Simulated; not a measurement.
# H₄OSiZn: one molecule under many settings

Aim: run H₄OSiZn under a spread of inputs, and see what each costs and gives.

The runs use an electronic-structure code, Gaussian basis; the settings change from run to run.

## (1) The relaxed structure

The geometry comes from an earlier relaxation with PBE0-D4 in a triple-zeta def2 set; it is a stationary point, not always the lowest conformer.

SMILES `[SiH3][O][ZnH]`, 7 atoms, charge 0, spin multiplicity 1.

Atoms are counted from 1 here; the program's logs count them from 0.

Bond lengths: Si1–O2 1.617 Å, Si1–H4 1.493 Å, Si1–H5 1.489 Å, Si1–H6 1.492 Å, O2–Zn3 1.763 Å, Zn3–H7 1.509 Å. Angles: O2–Si1–H4 111.6°, O2–Si1–H5 109.9°, O2–Si1–H6 111.4°, H4–Si1–H5 108.1°, H4–Si1–H6 107.5°, H5–Si1–H6 108.1°, Si1–O2–Zn3 151.9°, O2–Zn3–H7 178.0°.

## (2) wB97X-V/aug-cc-pVDZ

Options: multiplicity 3, coordinates scaled by 0.92.

Input file in.yaml:

```yaml
crystal:
  periodic: [false, false, false]
  atoms:
    - {symbol: Si, position_ang: [-0.780908, 0.627743, -0.340760]}
    - {symbol: O, position_ang: [0.559252, 0.065110, -0.022041]}
    - {symbol: Zn, position_ang: [1.515226, -1.090340, 0.595641]}
    - {symbol: H, position_ang: [-1.566518, -0.282102, -1.004725]}
    - {symbol: H, position_ang: [-0.645879, 1.734202, -1.136470]}
    - {symbol: H, position_ang: [-1.452651, 0.999033, 0.797333]}
    - {symbol: H, position_ang: [2.371487, -2.053655, 1.111031]}
basis:
  gaussian: {orbitals: aug-cc-pVDZ}
magnetization: {spin_polarized: true, initial_magnetization: 2}
hamiltonian: {xc: {name: wB97X-V}}
output: {forces: true}
```

Started as:

```sh
dft run in.yaml --threads 2 --pin off --events-out ev --progress --plain --max-ram 32768MiB --backend cpu
```

The log of the run (excerpt; [...] marks lines left out):

```text
Functional definition: wB97X-V
  name "wB97X-V"
  cite "Mardirossian & Head-Gordon, Phys. Chem. Chem. Phys. 16, 9904 (2014) doi:10.1039/C3CP54374A"
  cite "Becke, J. Chem. Phys. 107, 8554 (1997) doi:10.1063/1.475007"
  cite "Vydrov & Van Voorhis, J. Chem. Phys. 133, 244103 (2010) doi:10.1063/1.3521275"
[...]
      + integral(e_c_pw_opposite_spin*poly(b97_u_opposite, cos0, cos1)) + vv10(b, c)
1451 factors; integrals over basis functions are off by at most 7.8e-4 eV
431 factors; integrals over basis functions are off by at most 3.5e-5 eV
[...]
mean field -58396.58244642 eV, -2146.0348222806 hartree, gradient 1.2e-8 eV, S^2 2.010070; 6 other end points of the search recorded, 0 dependent functions left out
[...]
reference -58396.58244936 eV, -2146.0348223888 hartree; 29, 27 occupied and 116, 118 virtual orbitals, 1451 factors
Total energy: -58396.58244936 eV, -2146.0348223888 hartree
Atom 0 at    -0.780908     0.627743    -0.340760 Å, force    -4.895741     3.703571    -2.057490 eV/Å
Atom 1 at     0.559252     0.065110    -0.022041 Å, force     4.318547     1.902984    -0.934954 eV/Å
Atom 2 at     1.515226    -1.090340     0.595641 Å, force     1.871292    -4.129875     2.158961 eV/Å
Atom 3 at    -1.566518    -0.282102    -1.004725 Å, force    -2.048030    -2.633580    -1.284837 eV/Å
Atom 4 at    -0.645879     1.734202    -1.136470 Å, force     0.336288     2.400989    -1.777778 eV/Å
Atom 5 at    -1.452651     0.999033     0.797333 Å, force    -1.793696     0.403658     2.972099 eV/Å
Atom 6 at     2.371487    -2.053655     1.111031 Å, force     2.211340    -1.647747     0.923999 eV/Å
Dipole moment:    -0.025405     0.583825    -0.257739 e Å
```

Wall time 2.3 min (2 threads, shared host); peak memory 0.9 GiB.

Largest force 6.474 eV/Å, dipole 3.07 D, ⟨S²⟩ 2.010.

## (3) B97/6-31G

Set apart from the defaults: multiplicity 3, restricted open-shell orbitals, a point charge of 0.50 e beside it.

Input file in.yaml:

```yaml
crystal:
  periodic: [false, false, false]
  atoms:
    - {symbol: Si, position_ang: [-0.848813, 0.682329, -0.370392]}
    - {symbol: O, position_ang: [0.607882, 0.070772, -0.023957]}
    - {symbol: Zn, position_ang: [1.646985, -1.185152, 0.647436]}
    - {symbol: H, position_ang: [-1.702737, -0.306632, -1.092092]}
    - {symbol: H, position_ang: [-0.702042, 1.885003, -1.235293]}
    - {symbol: H, position_ang: [-1.578969, 1.085905, 0.866666]}
    - {symbol: H, position_ang: [2.577703, -2.232233, 1.207642]}
basis:
  gaussian: {orbitals: 6-31G, point_charges: [{charge: 0.50, position_ang: [6.092, 0.987, 0.727]}]}
magnetization: {spin_polarized: false, initial_magnetization: 2}
hamiltonian: {xc: {name: B97}}
```

The command is unchanged.

The log of the run (excerpt; [...] marks lines left out):

```text
Functional definition: B97
  name "B97"
  cite "Becke, J. Chem. Phys. 107, 8554 (1997) doi:10.1063/1.475007"
[...]
      + integral(e_c_pw_opposite_spin*poly(b97_u_opposite, cos0, cos1, cos2))
633 factors; integrals over basis functions are off by at most 3.0e-4 eV
[...]
mean field -58388.97566757 eV, -2145.7552783140 hartree, gradient 1.5e-6 eV, S^2 2.000000; 11 other end points of the search recorded, 0 dependent functions left out
reference -58388.97570995 eV, -2145.7552798715 hartree; 29, 27 occupied and 30, 32 virtual orbitals, 633 factors
Total energy: -58388.97570995 eV, -2145.7552798715 hartree
```

Run time: 26 s. Hardware: 2 threads, shared host.

## (4) r2SCANh/def2-TZVPP

Options: atoms shaken by 0.03 Å, the search for lower states set to off.

Input file in.yaml:

```yaml
crystal:
  periodic: [false, false, false]
  atoms:
    - {symbol: Si, position_ang: [-0.795518, 0.650567, -0.323161]}
    - {symbol: O, position_ang: [0.593631, 0.077401, -0.046484]}
    - {symbol: Zn, position_ang: [1.570854, -1.172792, 0.636728]}
    - {symbol: H, position_ang: [-1.631675, -0.317600, -1.076112]}
    - {symbol: H, position_ang: [-0.718253, 1.937488, -1.310690]}
    - {symbol: H, position_ang: [-1.591090, 1.070423, 0.912340]}
    - {symbol: H, position_ang: [2.616673, -2.226158, 1.191431]}
basis:
  gaussian: {orbitals: def2-TZVPP}
hamiltonian: {xc: {name: r2SCANh}}
scf: {lower_state_search: off}
output: {forces: true}
```

The command is unchanged.

The log of the run (excerpt; [...] marks lines left out):

```text
Functional definition: r2SCANh
  name "r2SCANh"
  cite "Bursch, Neugebauer, Ehlert & Grimme, J. Chem. Phys. 156, 134105 (2022) doi:10.1063/5.0086040"
  cite "Furness, Kaplan, Ning, Perdew & Sun, J. Phys. Chem. Lett. 11, 8208 (2020) doi:10.1021/acs.jpclett.0c02405"
  cite "Furness, Kaplan, Ning, Perdew & Sun, J. Phys. Chem. Lett. 11, 9248 (2020) doi:10.1021/acs.jpclett.0c03077"
  parent r2scan
[...]
1196 factors; their error is unknown
[...]
mean field -58409.00759119 eV, -2146.4914379287 hartree, gradient 4.0e-6 eV, S^2 0.000000; 0 other end points of the search recorded, 0 dependent functions left out
[...]
reference -58409.00760553 eV, -2146.4914384560 hartree; 28, 28 occupied and 165, 165 virtual orbitals, 1196 factors
Total energy: -58409.00760553 eV, -2146.4914384560 hartree
Atom 0 at    -0.795518     0.650567    -0.323161 Å, force    -3.802186     2.999472    -1.743131 eV/Å
Atom 1 at     0.593631     0.077401    -0.046484 Å, force     2.814027    -0.785349     0.610087 eV/Å
Atom 2 at     1.570854    -1.172792     0.636728 Å, force     1.552187    -1.361562     0.706602 eV/Å
Atom 3 at    -1.631675    -0.317600    -1.076112 Å, force    -0.133008    -0.111042     0.055640 eV/Å
Atom 4 at    -0.718253     1.937488    -1.310690 Å, force    -0.013963    -1.299930     1.188197 eV/Å
Atom 5 at    -1.591090     1.070423     0.912340 Å, force     0.450357    -0.182334    -0.439502 eV/Å
Atom 6 at     2.616673    -2.226158     1.191431 Å, force    -0.867415     0.740745    -0.377893 eV/Å
Dipole moment:     0.282254    -0.336648     0.218553 e Å
Checks for a lower state left out: stability, starts, cluster_reference, orbital_swaps, neighbouring_geometries, increment
```

It took 4.9 s on 2 threads, shared host; peak memory 0.46 GiB.

Largest force 5.147 eV/Å, dipole 2.36 D.

## (5) B3LYP5/6-31G

This run has charge +1, multiplicity 2, atoms shaken by 0.03 Å.

Input file in.yaml:

```yaml
crystal:
  periodic: [false, false, false]
  atoms:
    - {symbol: Si, position_ang: [-0.901727, 0.625876, -0.416922]}
    - {symbol: O, position_ang: [0.618719, 0.036597, 0.015675]}
    - {symbol: Zn, position_ang: [1.676988, -1.153826, 0.644232]}
    - {symbol: H, position_ang: [-1.684985, -0.324076, -1.083333]}
    - {symbol: H, position_ang: [-0.691238, 1.843910, -1.176800]}
    - {symbol: H, position_ang: [-1.582545, 1.070371, 0.862685]}
    - {symbol: H, position_ang: [2.584678, -2.244065, 1.262040]}
basis:
  gaussian: {orbitals: 6-31G}
total_charge: 1
magnetization: {spin_polarized: true, initial_magnetization: 1}
hamiltonian: {xc: {name: B3LYP5}}
output: {forces: true}
```

The command is unchanged.

The log of the run (excerpt; [...] marks lines left out):

```text
Functional definition: B3LYP5
  name "B3LYP5"
  cite "Stephens, Devlin, Chabalowski & Frisch, J. Phys. Chem. 98, 11623 (1994) doi:10.1021/j100096a001"
  cite "Becke, Phys. Rev. A 38, 3098 (1988) doi:10.1103/PhysRevA.38.3098"
  cite "Lee, Yang & Parr, Phys. Rev. B 37, 785 (1988) doi:10.1103/PhysRevB.37.785"
  cite "Vosko, Wilk & Nusair, Can. J. Phys. 58, 1200 (1980) doi:10.1139/p80-159"
[...]
633 factors; integrals over basis functions are off by at most 3.4e-4 eV
[...]
mean field -58385.52217209 eV, -2145.6283646959 hartree, gradient 1.4e-5 eV, S^2 0.758016; 5 other end points of the search recorded, 0 dependent functions left out
[...]
reference -58385.52243302 eV, -2145.6283742851 hartree; 28, 27 occupied and 31, 32 virtual orbitals, 633 factors
Total energy: -58385.52243302 eV, -2145.6283742851 hartree
Atom 0 at    -0.901727     0.625876    -0.416922 Å, force    -0.877509     1.101856     0.279148 eV/Å
Atom 1 at     0.618719     0.036597     0.015675 Å, force    -0.739755     1.249496    -0.272501 eV/Å
Atom 2 at     1.676988    -1.153826     0.644232 Å, force     2.509378    -2.352517     1.026027 eV/Å
Atom 3 at    -1.684985    -0.324076    -1.083333 Å, force    -0.957311    -1.487052    -0.861148 eV/Å
Atom 4 at    -0.691238     1.843910    -1.176800 Å, force     0.328517     1.003033    -0.442063 eV/Å
Atom 5 at    -1.582545     1.070371     0.862685 Å, force     0.162601     0.078368     0.367643 eV/Å
Atom 6 at     2.584678    -2.244065     1.262040 Å, force    -0.425922     0.406817    -0.097106 eV/Å
Dipole moment:    -0.595106     0.348554    -0.199790 e Å
```

Run time: 6 s. Hardware: 2 threads, shared host.

Largest force 3.589 eV/Å, ⟨S²⟩ 0.758.

## (6) revPBE/x2c-TZVPPall

Options: atoms shaken by 0.15 Å, the search for lower states set to off.

Input file in.yaml:

```yaml
crystal:
  periodic: [false, false, false]
  atoms:
    - {symbol: Si, position_ang: [-0.881582, 0.491527, -0.359752]}
    - {symbol: O, position_ang: [0.717565, 0.068119, -0.004253]}
    - {symbol: Zn, position_ang: [1.693202, -1.199037, 0.707985]}
    - {symbol: H, position_ang: [-1.737102, -0.351414, -1.242016]}
    - {symbol: H, position_ang: [-0.567710, 2.019736, -1.129168]}
    - {symbol: H, position_ang: [-1.717197, 0.852706, 0.737596]}
    - {symbol: H, position_ang: [2.797695, -2.324079, 1.158847]}
basis:
  gaussian: {orbitals: x2c-TZVPPall}
hamiltonian: {xc: {name: revPBE}}
scf: {lower_state_search: off}
output: {forces: true}
```

Same command.

The log of the run (excerpt; [...] marks lines left out):

```text
Functional definition: revPBE
  name "revPBE"
  cite "Zhang & Yang, Phys. Rev. Lett. 80, 890 (1998) doi:10.1103/PhysRevLett.80.890"
  cite "Perdew, Burke & Ernzerhof, Phys. Rev. Lett. 77, 3865 (1996) doi:10.1103/PhysRevLett.77.3865"
[...]
1178 factors; their error is unknown
[...]
mean field -58873.85876033 eV, -2163.5744033072 hartree, gradient 3.5e-6 eV, S^2 0.000000; 0 other end points of the search recorded, 0 dependent functions left out
[...]
reference -58873.85881538 eV, -2163.5744053303 hartree; 28, 28 occupied and 165, 165 virtual orbitals, 1178 factors
Total energy: -58873.85881538 eV, -2163.5744053303 hartree
Relativity: scalar
Atom 0 at    -0.881582     0.491527    -0.359752 Å, force     2.417779     2.638436    -1.889298 eV/Å
Atom 1 at     0.717565     0.068119    -0.004253 Å, force    -1.828207     0.269820    -0.308919 eV/Å
Atom 2 at     1.693202    -1.199037     0.707985 Å, force     1.551242    -1.602947     0.486683 eV/Å
Atom 3 at    -1.737102    -0.351414    -1.242016 Å, force     0.269096    -0.362035    -0.140163 eV/Å
Atom 4 at    -0.567710     2.019736    -1.129168 Å, force    -0.676749    -2.075975     0.812347 eV/Å
Atom 5 at    -1.717197     0.852706     0.737596 Å, force    -0.628572     0.078912     1.336809 eV/Å
Atom 6 at     2.797695    -2.324079     1.158847 Å, force    -1.104589     1.053789    -0.297459 eV/Å
Dipole moment:     0.063016    -0.351634     0.212411 e Å
Checks for a lower state left out: stability, starts, cluster_reference, orbital_swaps, neighbouring_geometries, increment
```

Run time: 2.5 s. Hardware: 2 threads, shared host.

Largest force 4.047 eV/Å, dipole 2.00 D.

(Continued in part 2 of 2.)
